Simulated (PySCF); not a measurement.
**C2H8Ge: NMR shifts in gas and solvents**

Aim: compute the NMR shifts of C2H8Ge (`[CH3][GeH2][CH3]`), and see what a dielectric continuum does where one was used.

Computed with PySCF 2.14.0, with density-fitted response routines of our own, on a single molecule, in the gas phase or a continuum. Atoms are numbered from 0 throughout.

**The experiment to reproduce.**

U. Herzog, Habilitationsschrift, TU Bergakademie Freiberg, 2002/2003 reports, for a solution: 73Ge shift of Ge1 against GeMe4 -127.6 ppm.

How close the calculation comes is told below.

## 1. Starting geometry

11 atoms, charge 0, multiplicity 1; geometry from: GFN2-xTB. The atoms were then displaced at random by about 0.01 Å, so the start is not that level's minimum.

Bonds of the start (Å): C0–Ge1 1.97, Ge1–C2 1.98, C0–H3 1.09, C0–H4 1.10, C0–H5 1.10, Ge1–H6 1.51, Ge1–H7 1.50, C2–H8 1.07, C2–H9 1.09, C2–H10 1.07.

## 2. Geometry optimisation at PBE0-D3(BJ)/def2-TZVP

What the job is given:

```
{"job": {"xc": "PBE0", "basis": "def2-TZVP", "d3": "d3bj", "grid": 2, "shake": 0.01, "kind": "geom"}, "charge": 0, "multiplicity": 1}
C      1.572510     0.557920    -0.072760
Ge     0.097070    -0.692760     0.314320
C     -1.665070     0.039800    -0.224960
H      2.553350     0.186710     0.208560
H      1.393870     1.509040     0.449740
H      1.579180     0.813430    -1.142450
H      0.107680    -1.024620     1.784640
H      0.369700    -1.984330    -0.402060
H     -2.451220    -0.650180     0.015830
H     -1.852680     0.964720     0.326330
H     -1.666290     0.254430    -1.272860
```

Launch:

```console
OMP_NUM_THREADS=1 python probes_run.py task.json out
```

This one command runs all jobs of the session in turn.

Standard output:

```text
step   0  E = -2157.69978083  max force = 0.017201
step   1  E = -2157.70153755  max force = 0.006970
step   2  E = -2157.70219961  max force = 0.002979
step   3  E = -2157.70238166  max force = 0.001292
step   4  E = -2157.70242487  max force = 0.000855
step   5  E = -2157.70243506  max force = 0.000336
optimisation converged
```

It took 40 s on 1 thread of Intel Xeon 6975P-C, shared host; peak memory 0.64 GiB.

Relaxation path:

| step | energy from step 0 (eV) | largest force component (eV/Å) |
| --- | --- | --- |
| 0 | 0.0000 | 0.8845 |
| 1 | -0.0478 | 0.3584 |
| 2 | -0.0658 | 0.1532 |
| 3 | -0.0708 | 0.0664 |
| 4 | -0.0719 | 0.0440 |
| 5 | -0.0722 | 0.0173 |

Close pairs (by a distance rule), those that changed most:

| bond | before (Å) | after (Å) | change (Å) |
| --- | --- | --- | --- |
| Ge1–H7 | 1.502 | 1.544 | +0.042 |
| Ge1–H6 | 1.507 | 1.544 | +0.036 |
| Ge1–C2 | 1.983 | 1.955 | -0.028 |
| C2–H10 | 1.070 | 1.091 | +0.021 |
| C0–Ge1 | 1.973 | 1.955 | -0.018 |
| C2–H8 | 1.073 | 1.091 | +0.017 |
| C0–H4 | 1.100 | 1.091 | -0.009 |
| C0–H5 | 1.100 | 1.091 | -0.009 |

The end geometry stands in the next job.

| at the end point | value |
| --- | --- |
| point group (found at 0.08 Å tolerance) | C2v |
| rotational constants (GHz, main isotopes) | 12.507, 5.528, 4.239 |
| dipole moment (D) | 0.70 |

## 3. Shielding tensors: PBE0/pcSseg-2

What the job is given:

```
{"job": {"kind": "nmr", "xc": "PBE0", "basis": "pcSseg-2"}, "charge": 0, "multiplicity": 1}
C      1.284579     0.996489    -0.245379
Ge     0.331343    -0.615220     0.316436
C     -1.580770    -0.439856    -0.049058
H      2.353575     0.902667    -0.051272
H      0.908765     1.865691     0.296988
H      1.139820     1.166940    -1.313518
H      0.552757    -0.845807     1.826649
H      0.896012    -1.837585    -0.438474
H     -2.115770    -1.340073     0.255391
H     -1.992450     0.410393     0.496805
H     -1.747860    -0.281359    -1.115602
```

With the program's defaults for keys left out, this is: GIAO PBE0/pcSseg-2 NMR shielding, non-relativistic, gas phase.

Standard output:

```text
coarse grid: 37552 points
cycle   1  E = -2157.6583850621  dE = -7.908e-01  |g| = 1.070e+00  |ddm| = 2.057e+00
cycle   2  E = -2157.6104822158  dE =  4.790e-02  |g| = 1.218e+00  |ddm| = 6.684e-01
cycle   3  E = -2157.7377839123  dE = -1.273e-01  |g| = 9.654e-02  |ddm| = 4.112e-01
cycle   4  E = -2157.7385461527  dE = -7.622e-04  |g| = 1.776e-02  |ddm| = 4.139e-02
cycle   5  E = -2157.7386079752  dE = -6.182e-05  |g| = 3.954e-03  |ddm| = 1.183e-02
cycle   6  E = -2157.7386120062  dE = -4.031e-06  |g| = 9.123e-04  |ddm| = 3.189e-03
final grid: 78432 points
cycle   7  E = -2157.7386269347  dE = -5.417e-08  |g| = 8.374e-04  |ddm| = 1.908e-03
cycle   8  E = -2157.7386268954  dE =  3.926e-08  |g| = 9.477e-04  |ddm| = 1.262e-03
cycle   9  E = -2157.7386271338  dE = -2.384e-07  |g| = 1.176e-04  |ddm| = 6.295e-04
cycle  10  E = -2157.7386271358  dE = -2.020e-09  |g| = 1.160e-05  |ddm| = 5.653e-05
cycle  11  E = -2157.7386271358  dE = -2.592e-11  |g| = 1.437e-06  |ddm| = 5.554e-06
converged SCF energy = -2157.7386271358

GIAO shielding tensors (ppm)
atom      isotropic    diamagn.    paramagn.     s11        s22        s33       span
  0 C      191.364     240.609     -49.245    188.286    190.086    195.719      7.433
  1 Ge    1470.120    2757.058   -1286.938   1389.389   1465.313   1555.657    166.268
  2 C      191.427     240.616     -49.189    188.454    190.116    195.710      7.255
  3 H       31.228      28.705       2.524     25.891     27.949     39.846     13.955
  4 H       31.359      29.813       1.546     26.336     28.737     39.003     12.666
  5 H       31.366      29.819       1.547     26.337     28.760     39.000     12.664
  6 H       27.244      29.747      -2.502     21.171     22.355     38.207     17.035
  7 H       27.245      29.746      -2.501     21.160     22.365     38.209     17.050
  8 H       31.225      28.702       2.524     25.877     27.953     39.846     13.969
  9 H       31.359      29.809       1.550     26.332     28.736     39.010     12.678
 10 H       31.365      29.814       1.551     26.332     28.756     39.007     12.675
```

It took 19 s on 1 thread of Intel Xeon 6975P-C, shared host; peak memory 0.99 GiB.

Shifts follow as δ = σ(reference) − σ, with reference shieldings (ppm) from runs at the same level and on the same kind of geometry: 1H TMS 31.52, 13C TMS 186.0, 73Ge GeMe4 1338. The references are single molecules in the gas phase. Atoms listed in one row are averaged.

```csv
atoms,environment,σ (ppm),δ (ppm),measured
"C0, C2",methyl carbon bonded to Ge,191.4,-5.4,–
"H6, H7",hydrogen on a germanium bonded to 2 C,27.24,4.28,–
"H3, H4, H5, H8, H9, H10",hydrogen on a methyl carbon bonded to Ge,31.32,0.21,–
Ge1,"germanium bonded to 2 C, 2 H",1470,-132,-128
```

Sources of the measured values: solution; U. Herzog, Habilitationsschrift, TU Bergakademie Freiberg, 2002/2003, against GeMe4.

Charges from the same density, by scheme (e):

```
 atoms  Mulliken    IAO  Hirshfeld  ESP fit
C0, C2     -0.16  -0.70      -0.22    -0.63
   Ge1      0.27   0.66       0.35     0.69
```

Mayer bond orders: C0–Ge1 0.97, Ge1–C2 0.97.

## 4. NMR shieldings: KT3/pcSseg-2

The job, as its differences from that of step 3:

```diff
@@ -1,2 +1,2 @@
-{"job": {"kind": "nmr", "xc": "PBE0", "basis": "pcSseg-2"}, "charge": 0, "multiplicity": 1}
+{"job": {"kind": "nmr", "xc": "KT3", "basis": "pcSseg-2", "pop": false}, "charge": 0, "multiplicity": 1}
 C      1.284579     0.996489    -0.245379
```

Method: GIAO KT3/pcSseg-2 NMR shielding, non-relativistic, gas phase.

Standard output:

```text
coarse grid: 37552 points
cycle   1  E = -2167.3303451008  dE = -7.799e-01  |g| = 7.804e-01  |ddm| = 2.015e+00
cycle   2  E = -2167.1927641689  dE =  1.376e-01  |g| = 1.040e+00  |ddm| = 1.008e+00
cycle   3  E = -2167.4219528116  dE = -2.292e-01  |g| = 1.264e-01  |ddm| = 7.194e-01
cycle   4  E = -2167.4253451269  dE = -3.392e-03  |g| = 2.722e-02  |ddm| = 1.066e-01
cycle   5  E = -2167.4255878036  dE = -2.427e-04  |g| = 2.789e-03  |ddm| = 2.744e-02
cycle   6  E = -2167.4255899603  dE = -2.157e-06  |g| = 7.747e-04  |ddm| = 3.679e-03
final grid: 78432 points
cycle   7  E = -2167.4256146303  dE = -1.303e-07  |g| = 6.722e-04  |ddm| = 2.622e-03
cycle   8  E = -2167.4256146128  dE =  1.751e-08  |g| = 8.921e-04  |ddm| = 1.271e-03
cycle   9  E = -2167.4256147588  dE = -1.460e-07  |g| = 1.720e-04  |ddm| = 5.859e-04
cycle  10  E = -2167.4256147631  dE = -4.202e-09  |g| = 1.630e-05  |ddm| = 1.021e-04
cycle  11  E = -2167.4256147631  dE = -8.095e-11  |g| = 3.302e-06  |ddm| = 1.647e-05
converged SCF energy = -2167.4256147631

GIAO shielding tensors (ppm)
atom      isotropic    diamagn.    paramagn.     s11        s22        s33       span
  0 C      187.185     239.289     -52.105    183.405    186.157    191.992      8.587
  1 Ge    1465.573    2761.570   -1295.997   1382.421   1460.588   1553.711    171.290
  2 C      187.242     239.297     -52.055    183.562    186.183    191.980      8.418
  3 H       31.293      28.577       2.716     26.180     28.196     39.503     13.323
  4 H       31.453      29.831       1.622     26.699     28.958     38.702     12.003
  5 H       31.460      29.837       1.623     26.700     28.981     38.700     11.999
  6 H       27.444      30.050      -2.606     21.557     22.699     38.077     16.520
  7 H       27.445      30.049      -2.605     21.546     22.708     38.080     16.534
  8 H       31.290      28.575       2.714     26.166     28.200     39.503     13.337
  9 H       31.453      29.828       1.625     26.694     28.957     38.708     12.014
 10 H       31.459      29.833       1.626     26.696     28.976     38.705     12.009
```

Run time: 22 s. Hardware: 1 thread of Intel Xeon 6975P-C, shared host; peak memory 0.73 GiB.

In short: δ C0 -4.0, Ge1 -130, H6 4.19, H3 0.23 ppm (means over like atoms).

## 5. Nuclear shieldings: wB97X-D/pcSseg-2

The job, as its differences from that of step 4:

```diff
@@ -1,2 +1,2 @@
-{"job": {"kind": "nmr", "xc": "KT3", "basis": "pcSseg-2", "pop": false}, "charge": 0, "multiplicity": 1}
+{"job": {"kind": "nmr", "xc": "wB97X-D", "basis": "pcSseg-2", "pop": false}, "charge": 0, "multiplicity": 1}
 C      1.284579     0.996489    -0.245379
```

Level: GIAO wB97X-D/pcSseg-2 NMR shielding, non-relativistic, gas phase.

Standard output:

```text
coarse grid: 37552 points
cycle   1  E = -2158.0996759054  dE = -7.846e-01  |g| = 9.919e-01  |ddm| = 2.047e+00
cycle   2  E = -2158.0940562691  dE =  5.620e-03  |g| = 1.008e+00  |ddm| = 4.604e-01
cycle   3  E = -2158.1542806115  dE = -6.022e-02  |g| = 9.058e-02  |ddm| = 2.480e-01
cycle   4  E = -2158.1546829642  dE = -4.024e-04  |g| = 2.110e-02  |ddm| = 2.847e-02
cycle   5  E = -2158.1547891067  dE = -1.061e-04  |g| = 2.529e-03  |ddm| = 1.335e-02
cycle   6  E = -2158.1547918130  dE = -2.706e-06  |g| = 4.028e-04  |ddm| = 4.450e-03
final grid: 78432 points
cycle   7  E = -2158.1544873778  dE = -1.854e-06  |g| = 3.596e-04  |ddm| = 3.163e-03
cycle   8  E = -2158.1544874067  dE = -2.885e-08  |g| = 1.349e-04  |ddm| = 3.637e-04
cycle   9  E = -2158.1544874093  dE = -2.648e-09  |g| = 9.471e-05  |ddm| = 9.514e-05
cycle  10  E = -2158.1544874101  dE = -7.744e-10  |g| = 1.971e-05  |ddm| = 3.514e-05
converged SCF energy = -2158.1544874101

GIAO shielding tensors (ppm)
atom      isotropic    diamagn.    paramagn.     s11        s22        s33       span
  0 C      191.706     241.157     -49.451    189.055    190.290    195.773      6.718
  1 Ge    1462.912    2756.744   -1293.832   1382.178   1457.428   1549.130    166.952
  2 C      191.774     241.159     -49.386    189.227    190.322    195.773      6.546
  3 H       31.363      28.951       2.412     26.095     28.072     39.922     13.827
  4 H       31.480      30.079       1.401     26.487     28.864     39.089     12.602
  5 H       31.486      30.086       1.400     26.485     28.887     39.087     12.602
  6 H       27.402      29.738      -2.336     21.334     22.510     38.363     17.030
  7 H       27.403      29.736      -2.333     21.324     22.519     38.366     17.043
  8 H       31.360      28.949       2.411     26.082     28.076     39.922     13.840
  9 H       31.481      30.076       1.405     26.483     28.863     39.097     12.614
 10 H       31.485      30.079       1.406     26.480     28.882     39.093     12.613
```

Run time: 22 s. Hardware: 1 thread of Intel Xeon 6975P-C, shared host; peak memory 1 GiB.

This run: δ C0 -5.5, Ge1 -132, H6 4.23, H3 0.19 ppm (means over like atoms).

## 6. Nuclear shieldings: B97-2/pcSseg-2

The job, as its differences from that of step 5:

```diff
@@ -1,2 +1,2 @@
-{"job": {"kind": "nmr", "xc": "wB97X-D", "basis": "pcSseg-2", "pop": false}, "charge": 0, "multiplicity": 1}
+{"job": {"kind": "nmr", "xc": "B97-2", "basis": "pcSseg-2", "pop": false}, "charge": 0, "multiplicity": 1}
 C      1.284579     0.996489    -0.245379
```

Level: GIAO B97-2/pcSseg-2 NMR shielding, non-relativistic, gas phase.

Standard output:

```text
coarse grid: 37552 points
cycle   1  E = -2158.5505453575  dE = -8.010e-01  |g| = 9.425e-01  |ddm| = 2.055e+00
cycle   2  E = -2158.5049617655  dE =  4.558e-02  |g| = 1.066e+00  |ddm| = 6.616e-01
cycle   3  E = -2158.6213933475  dE = -1.164e-01  |g| = 1.040e-01  |ddm| = 4.138e-01
cycle   4  E = -2158.6223335114  dE = -9.402e-04  |g| = 2.071e-02  |ddm| = 4.372e-02
cycle   5  E = -2158.6224162100  dE = -8.270e-05  |g| = 3.879e-03  |ddm| = 1.273e-02
cycle   6  E = -2158.6224201946  dE = -3.985e-06  |g| = 9.934e-04  |ddm| = 3.363e-03
final grid: 78432 points
cycle   7  E = -2158.6224396789  dE = -4.539e-08  |g| = 1.002e-03  |ddm| = 2.148e-03
cycle   8  E = -2158.6224396131  dE =  6.574e-08  |g| = 1.134e-03  |ddm| = 1.410e-03
cycle   9  E = -2158.6224399327  dE = -3.196e-07  |g| = 9.715e-05  |ddm| = 7.294e-04
cycle  10  E = -2158.6224399352  dE = -2.500e-09  |g| = 5.663e-06  |ddm| = 6.621e-05
cycle  11  E = -2158.6224399352  dE =  3.638e-12  |g| = 2.855e-06  |ddm| = 3.647e-06
converged SCF energy = -2158.6224399352

GIAO shielding tensors (ppm)
atom      isotropic    diamagn.    paramagn.     s11        s22        s33       span
  0 C      189.742     240.874     -51.132    186.626    188.547    194.054      7.428
  1 Ge    1459.354    2758.423   -1299.069   1378.829   1453.871   1545.361    166.532
  2 C      189.803     240.882     -51.079    186.789    188.576    194.044      7.255
  3 H       31.316      28.711       2.605     26.102     28.097     39.749     13.647
  4 H       31.451      29.952       1.499     26.545     28.876     38.930     12.385
  5 H       31.458      29.959       1.499     26.545     28.900     38.928     12.382
  6 H       27.394      29.991      -2.597     21.391     22.548     38.244     16.853
  7 H       27.395      29.989      -2.595     21.380     22.558     38.246     16.867
  8 H       31.313      28.709       2.604     26.089     28.100     39.749     13.660
  9 H       31.451      29.948       1.503     26.541     28.875     38.937     12.396
 10 H       31.457      29.953       1.503     26.541     28.895     38.934     12.393
```

Run time: 17 s. Hardware: 1 thread of Intel Xeon 6975P-C, shared host; peak memory 0.99 GiB.

Key values: δ C0 -4.4, Ge1 -130, H6 4.24, H3 0.23 ppm (means over like atoms).

## 7. NMR shieldings: WP04/pcSseg-2 in chloroform

The job, as its differences from that of step 6:

```diff
@@ -1,2 +1,2 @@
-{"job": {"kind": "nmr", "xc": "B97-2", "basis": "pcSseg-2", "pop": false}, "charge": 0, "multiplicity": 1}
+{"job": {"kind": "nmr", "xc": "WP04", "basis": "pcSseg-2", "pop": false, "solvent": "chloroform"}, "charge": 0, "multiplicity": 1}
 C      1.284579     0.996489    -0.245379
```

Level: GIAO WP04/pcSseg-2 NMR shielding, non-relativistic, IEF-PCM chloroform.

Standard output:

```text
coarse grid: 37552 points
cycle   1  E = -2171.5386961431  dE = -7.808e-01  |g| = 7.539e-01  |ddm| = 2.022e+00
cycle   2  E = -2171.4509970191  dE =  8.770e-02  |g| = 8.816e-01  |ddm| = 9.072e-01
cycle   3  E = -2171.6473519339  dE = -1.964e-01  |g| = 1.050e-01  |ddm| = 5.827e-01
cycle   4  E = -2171.6489956553  dE = -1.644e-03  |g| = 4.708e-02  |ddm| = 5.302e-02
cycle   5  E = -2171.6491813321  dE = -1.857e-04  |g| = 4.534e-03  |ddm| = 1.537e-02
cycle   6  E = -2171.6491850979  dE = -3.766e-06  |g| = 1.519e-03  |ddm| = 3.593e-03
final grid: 78432 points
cycle   7  E = -2171.6491942063  dE = -2.790e-08  |g| = 2.040e-03  |ddm| = 3.104e-03
cycle   8  E = -2171.6491939588  dE =  2.475e-07  |g| = 2.954e-03  |ddm| = 1.954e-03
cycle   9  E = -2171.6491946600  dE = -7.012e-07  |g| = 1.498e-04  |ddm| = 9.481e-04
cycle  10  E = -2171.6491946662  dE = -6.202e-09  |g| = 1.476e-05  |ddm| = 1.250e-04
cycle  11  E = -2171.6491946662  dE = -3.774e-11  |g| = 3.432e-06  |ddm| = 1.043e-05
converged SCF energy = -2171.6491946662

GIAO shielding tensors (ppm)
atom      isotropic    diamagn.    paramagn.     s11        s22        s33       span
  0 C      177.165     241.165     -64.000    173.718    175.674    182.102      8.384
  1 Ge    1401.796    2762.241   -1360.445   1321.812   1393.854   1489.722    167.910
  2 C      177.217     241.176     -63.959    173.861    175.693    182.097      8.236
  3 H       31.512      29.271       2.241     26.736     28.474     39.326     12.590
  4 H       31.599      30.547       1.052     27.064     29.180     38.553     11.489
  5 H       31.604      30.554       1.050     27.061     29.201     38.549     11.488
  6 H       28.185      30.512      -2.327     22.406     23.446     38.703     16.296
  7 H       28.185      30.510      -2.324     22.396     23.455     38.705     16.309
  8 H       31.508      29.266       2.242     26.722     28.475     39.325     12.603
  9 H       31.597      30.542       1.056     27.058     29.177     38.558     11.500
 10 H       31.601      30.546       1.055     27.055     29.195     38.553     11.499
```

Run time: 18 s. Hardware: 1 thread of Intel Xeon 6975P-C, shared host; peak memory 1 GiB.

This run: δ C0 -2.1, Ge1 -121, H6 3.68, H3 0.30 ppm (means over like atoms).

## 8. Shielding tensors: wB97X-D/pcSseg-2 in chloroform

The job, as its differences from that of step 7:

```diff
@@ -1,2 +1,2 @@
-{"job": {"kind": "nmr", "xc": "WP04", "basis": "pcSseg-2", "pop": false, "solvent": "chloroform"}, "charge": 0, "multiplicity": 1}
+{"job": {"kind": "nmr", "xc": "wB97X-D", "basis": "pcSseg-2", "pop": false, "solvent": "chloroform"}, "charge": 0, "multiplicity": 1}
 C      1.284579     0.996489    -0.245379
```

Method: GIAO wB97X-D/pcSseg-2 NMR shielding, non-relativistic, IEF-PCM chloroform.

Standard output:

```text
coarse grid: 37552 points
cycle   1  E = -2158.1011046776  dE = -7.857e-01  |g| = 9.913e-01  |ddm| = 2.046e+00
cycle   2  E = -2158.0957785987  dE =  5.326e-03  |g| = 1.006e+00  |ddm| = 4.600e-01
cycle   3  E = -2158.1554418203  dE = -5.966e-02  |g| = 9.064e-02  |ddm| = 2.460e-01
cycle   4  E = -2158.1558473162  dE = -4.055e-04  |g| = 2.128e-02  |ddm| = 2.951e-02
cycle   5  E = -2158.1559550860  dE = -1.078e-04  |g| = 2.458e-03  |ddm| = 1.344e-02
cycle   6  E = -2158.1559578382  dE = -2.752e-06  |g| = 3.009e-04  |ddm| = 5.086e-03
final grid: 78432 points
cycle   7  E = -2158.1556538536  dE = -1.869e-06  |g| = 3.438e-04  |ddm| = 3.177e-03
cycle   8  E = -2158.1556538836  dE = -2.994e-08  |g| = 1.059e-04  |ddm| = 3.847e-04
cycle   9  E = -2158.1556538859  dE = -2.332e-09  |g| = 8.141e-05  |ddm| = 1.067e-04
cycle  10  E = -2158.1556538868  dE = -8.595e-10  |g| = 1.928e-05  |ddm| = 4.441e-05
converged SCF energy = -2158.1556538868

GIAO shielding tensors (ppm)
atom      isotropic    diamagn.    paramagn.     s11        s22        s33       span
  0 C      192.346     241.293     -48.947    189.627    190.891    196.519      6.892
  1 Ge    1461.117    2756.616   -1295.499   1379.586   1453.424   1550.342    170.756
  2 C      192.413     241.295     -48.882    189.796    190.926    196.517      6.720
  3 H       31.322      28.906       2.416     25.995     28.021     39.951     13.956
  4 H       31.405      30.010       1.395     26.357     28.776     39.081     12.724
  5 H       31.410      30.016       1.394     26.354     28.799     39.078     12.724
  6 H       27.494      29.866      -2.372     21.453     22.610     38.420     16.967
  7 H       27.495      29.864      -2.369     21.443     22.619     38.422     16.980
  8 H       31.318      28.901       2.417     25.981     28.023     39.951     13.970
  9 H       31.405      30.006       1.399     26.352     28.774     39.088     12.736
 10 H       31.408      30.008       1.400     26.348     28.792     39.084     12.737
```

Wall time 23 s (1 thread of Intel Xeon 6975P-C, shared host); peak memory 1.1 GiB.

Key values: δ C0 -5.3, Ge1 -131, H6 4.12, H3 0.24 ppm (means over like atoms).

## 9. Run by run: NMR shifts

Shifts (ppm), means over like atoms, with basis size and wall time (the measured row can stand on another reference than the computed rows):

| run | C0 | H6 | H3 | Ge1 | functions | time |
| --- | --- | --- | --- | --- | --- | --- |
| PBE0/pcSseg-2 | -5.4 | 4.28 | 0.21 | -132 | 247 | 19 s |
| KT3/pcSseg-2 | -4.0 | 4.19 | 0.23 | -130 | 247 | 22 s |
| wB97X-D/pcSseg-2 | -5.5 | 4.23 | 0.19 | -132 | 247 | 22 s |
| B97-2/pcSseg-2 | -4.4 | 4.24 | 0.23 | -130 | 247 | 17 s |
| WP04/pcSseg-2 in chloroform | -2.1 | 3.68 | 0.30 | -121 | 247 | 18 s |
| wB97X-D/pcSseg-2 in chloroform | -5.3 | 4.12 | 0.24 | -131 | 247 | 23 s |
| measured | – | – | – | -128 | – | – |

Measured: solution; U. Herzog, Habilitationsschrift, TU Bergakademie Freiberg, 2002/2003.

## 10. Outcome

```
                                                               quantity                  value
                                                            point group                    C2v
                                   rotational constants (main isotopes)  12.51, 5.53, 4.24 GHz
13C shifts against TMS (PBE0/pcSseg-2, means over atoms taken as alike)               -5.4 ppm
 1H shifts against TMS (PBE0/pcSseg-2, means over atoms taken as alike)         4.28, 0.21 ppm
                              73Ge shifts against GeMe4 (PBE0/pcSseg-2)               -132 ppm
                               measured, and computed on the same scale   Ge1 δ -128, -132 ppm
                      range of the shift of Ge1 (wB97X-D/pcSseg-2 runs)       -132 to -131 ppm
```

**Reading.** Over 5 steps the energy fell by 0.072 eV; of the close pairs, Ge1–H7 changed most, 1.502 to 1.544 Å. No frequency check was run at this level, so the end point may be a saddle. At PBE0/pcSseg-2: Shielding is most anisotropic at Ge1 (span 166 ppm, paramagnetic term -1287 ppm). The one measured 73Ge shift is missed by -5 ppm (computed less measured, unscaled). Vibration, temperature and solvent are missing from the calculation, and it holds one conformer, so part of the miss against the measured shifts is not the functional's. At one level, wB97X-D/pcSseg-2: In ppm, Ge1 moves most: its shift spreads over 1 ppm, from -132 (wB97X-D/pcSseg-2) to -131 (wB97X-D/pcSseg-2 in chloroform). Spin-orbit coupling is left out, which matters for shieldings and couplings at and beside the heavy atoms.
